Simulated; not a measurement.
**GeN₂H (quartet): inputs that go wrong**

2 inputs are run for GeN₂H (quartet) as typed; the log has to tell whether the result can be used and what must change.

The runs use an electronic-structure code, Gaussian basis; the settings change from run to run.

21 further runs of the same task are left out: 1 for a known fault of the program, 10 that didn't finish, 10 set aside as unsound or not needed.

### Step 1. The geometry

The geometry is a PBE0/def2-TZVP stationary point (not a proven minimum) of the parent state, kept for this charge and spin. No spin-orbit coupling is included. 

4 atoms, charge 0, spin multiplicity 4.

Atoms are counted from 1 here; the program's logs count them from 0.

Bond lengths: N1–Ge2 1.711 Å, Ge2–N3 1.693 Å, N3–H4 1.021 Å. Angles: N1–Ge2–N3 167.9°, Ge2–N3–H4 112.9°.

As a file:

```
atom   x (Å)    y (Å)    z (Å)
  N1  0.0000  -0.0726   1.7244
 Ge2  0.0000   0.0432   0.0175
  N3  0.0000  -0.2000  -1.6578
  H4  0.0000   0.6732  -2.1865
```

### Step 2. Attempt 1

in.yaml reads:

```yaml
crystal:
  periodic: [false, false, false]
  atoms:
    - {symbol: N, position_ang: [0.000000, -0.072627, 1.724407]}
    - {symbol: Ge, position_ang: [0.000000, 0.043225, 0.017497]}
    - {symbol: N, position_ang: [0.000000, -0.199986, -1.657810]}
    - {symbol: H, position_ang: [0.000000, 0.673220, -2.186456]}
basis:
  gaussian: {orbitals: cc-pVDZ}
magnetization: {spin_polarized: true, initial_magnetization: 4}
hamiltonian: {xc: {name: r2SCAN}}
correlation: {method: ccsd_t, electrons: outside_noble_gas}
scf: {omitted_lower_state_checks: [cluster_reference]}
```

Launch:

```bash
> dft run in.yaml --threads 1 --pin off --events-out ev --progress --plain --max-ram 2393MiB
```

Standard output:

```text
Error: a molecule whose nuclei and cores have a total charge of 47 cannot have a net charge of 0 together with 4 unpaired electrons
```

It took 0.03 s on 1 thread of Arm Neoverse V2, shared host.

Diagnosis: The run was refused. The number of unpaired electrons doesn't fit the electron count. To mend it, make charge and initial_magnetization agree.

### Step 3. Attempt 2

in.yaml reads:

```yaml
crystal:
  periodic: [false, false, false]
  atoms:
    - {symbol: N, position_ang: [0.000000, -0.072627, 1.724407]}
    - {symbol: Ge, position_ang: [0.000000, 0.043225, 0.017497]}
    - {symbol: N, position_ang: [0.000000, -0.199986, -1.657810]}
    - {symbol: H, position_ang: [0.000000, 0.673220, -2.186456]}
basis:
  gaussian: {orbitals: cc-pVDZ}
magnetization: {spin_polarized: false, initial_magnetization: 3}
correlation: {method: sc_nevpt2, electrons: outside_noble_gas, active_space: {window: {electrons: 5, orbitals: 5}, states: [{multiplicity: 4, irrep: Sigma, weights: [1]}]}}
accuracy: high
scf: {lower_state_search: full}
```

Launched as before.

Standard output:

```text
Functional definition: HF
  name "HF"
  cite "Fock, Z. Phys. 61, 126 (1930) doi:10.1007/BF01340294"
  parent pbe
  exchange = exact_x
  correlation = 0
the irreps are read with x along [0.000, 1.000, 0.000], y along [0.000, 0.000, 1.000] and z along [1.000, 0.000, 0.000] of the geometry given
1251 factors; integrals over basis functions are off by at most 4.4e-9 eV
mean field evaluation 1: about -59440.9541 eV, gradient 3.5e1 eV
mean field evaluation 2: about -59440.9701 eV, gradient 3.5e1 eV
mean field evaluation 4: about -59442.6192 eV, gradient 2.3e1 eV
mean field evaluation 8: about -59445.3627 eV, gradient 7.3e-1 eV
mean field evaluation 16: about -59445.3777 eV, gradient 2.8e-8 eV
mean field evaluation 32: about -59444.5485 eV, gradient 8.0e-1 eV
mean field evaluation 64: about -59444.8156 eV, gradient 1.3e0 eV
mean field evaluation 96: about -59445.3588 eV, gradient 9.9e-1 eV
mean field evaluation 128: about -59444.5733 eV, gradient 9.7e-2 eV
mean field evaluation 160: about -59440.9554 eV, gradient 3.5e1 eV
mean field evaluation 192: about -59352.1249 eV, gradient 1.4e2 eV
mean field evaluation 224: about -59326.9816 eV, gradient 1.5e2 eV
mean field evaluation 256: about -59445.0442 eV, gradient 1.0e-7 eV
mean field evaluation 288: about -59444.5528 eV, gradient 1.9e-1 eV
mean field evaluation 320: about -59444.5729 eV, gradient 8.2e-6 eV
mean field evaluation 352: about -59444.5145 eV, gradient 1.6e0 eV
mean field evaluation 384: about -59443.7084 eV, gradient 7.5e-2 eV
mean field -59445.37765642 eV, -2184.5773353492 hartree, gradient 3.0e-8 eV, S^2 3.750000; 20 other end points of the search recorded, 0 dependent functions left out
reference -59445.37765642 eV, -2184.5773353492 hartree; 25, 22 occupied and 35, 38 virtual orbitals, 1251 factors
Error: the irrep Sigma is not accepted for these orbitals, which take A', A'', or 1 to 2
```

Wall time 11 s (1 thread of Arm Neoverse V2, shared host).

What is wrong: The run stopped with an error. The symmetry label isn't in the molecule's group. Cure: name an irrep that the log lists.

### Step 4. Summary

```
attempt                level                ended                                                            cause    time
      1      CCSD(T)/cc-pVDZ              refused  the number of unpaired electrons doesn't fit the electron count  0.03 s
      2  NEVPT2(5,5)/cc-pVDZ  stopped by an error                 the symmetry label isn't in the molecule's group    11 s
```

1 refused, 1 stopped by an error.
